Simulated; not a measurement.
## In3Cu: the effect of functional

Crystal: In3Cu.

```xyz
4
Lattice="4.4222 0.0000 0.0000 0.0000 4.4222 0.0000 0.0000 0.0000 4.4222" Properties=species:S:1:pos:R:3 pbc="T T T"
In    2.2111    2.2111    0.0000
In    2.2111    0.0000    2.2111
In    0.0000    2.2111    2.2111
Cu    0.0000    0.0000    0.0000
```

The cell comes from a database or a generator and needn't be the stable form of this composition.

The cell isn't the ideal one: volume scaled by 0.96.

Alike in all runs:

```yaml
Program: an electronic-structure code
Task: single point
Potentials_or_basis: built-in PAW
k_mesh: 6 × 6 × 6
Occupations: fermi-dirac, width 0.05 eV
Spin: no spin polarisation
```

One run gave: pressure 2.9 GPa. Which functional did it use?
A. r2SCAN
B. LDA
C. PBE

C.

```tsv
functional	cutoff	pressure (GPa)
LDA	420 eV (not typed: the program's choice for these potentials)	-3.2
r2SCAN	500 eV (not typed: the program's choice for these potentials)	0.2
PBE	420 eV (not typed: the program's choice for these potentials)	2.9
```

Caveats: the PAW data sets come from PBE, with cores solved anew for the run's functional, which leaves a small shift of forces and pressure (some runs).

Wall-clock times with 4 atoms in the input: PBE single point, 3.4 s; LDA single point, 5.1 s; r2SCAN single point, 10 s. They ran on 2 threads of Intel Xeon at 2.5 GHz (Skylake/Cascade Lake). Each time covers all that its run computed. The hosts were shared with other jobs. The program was a development build.
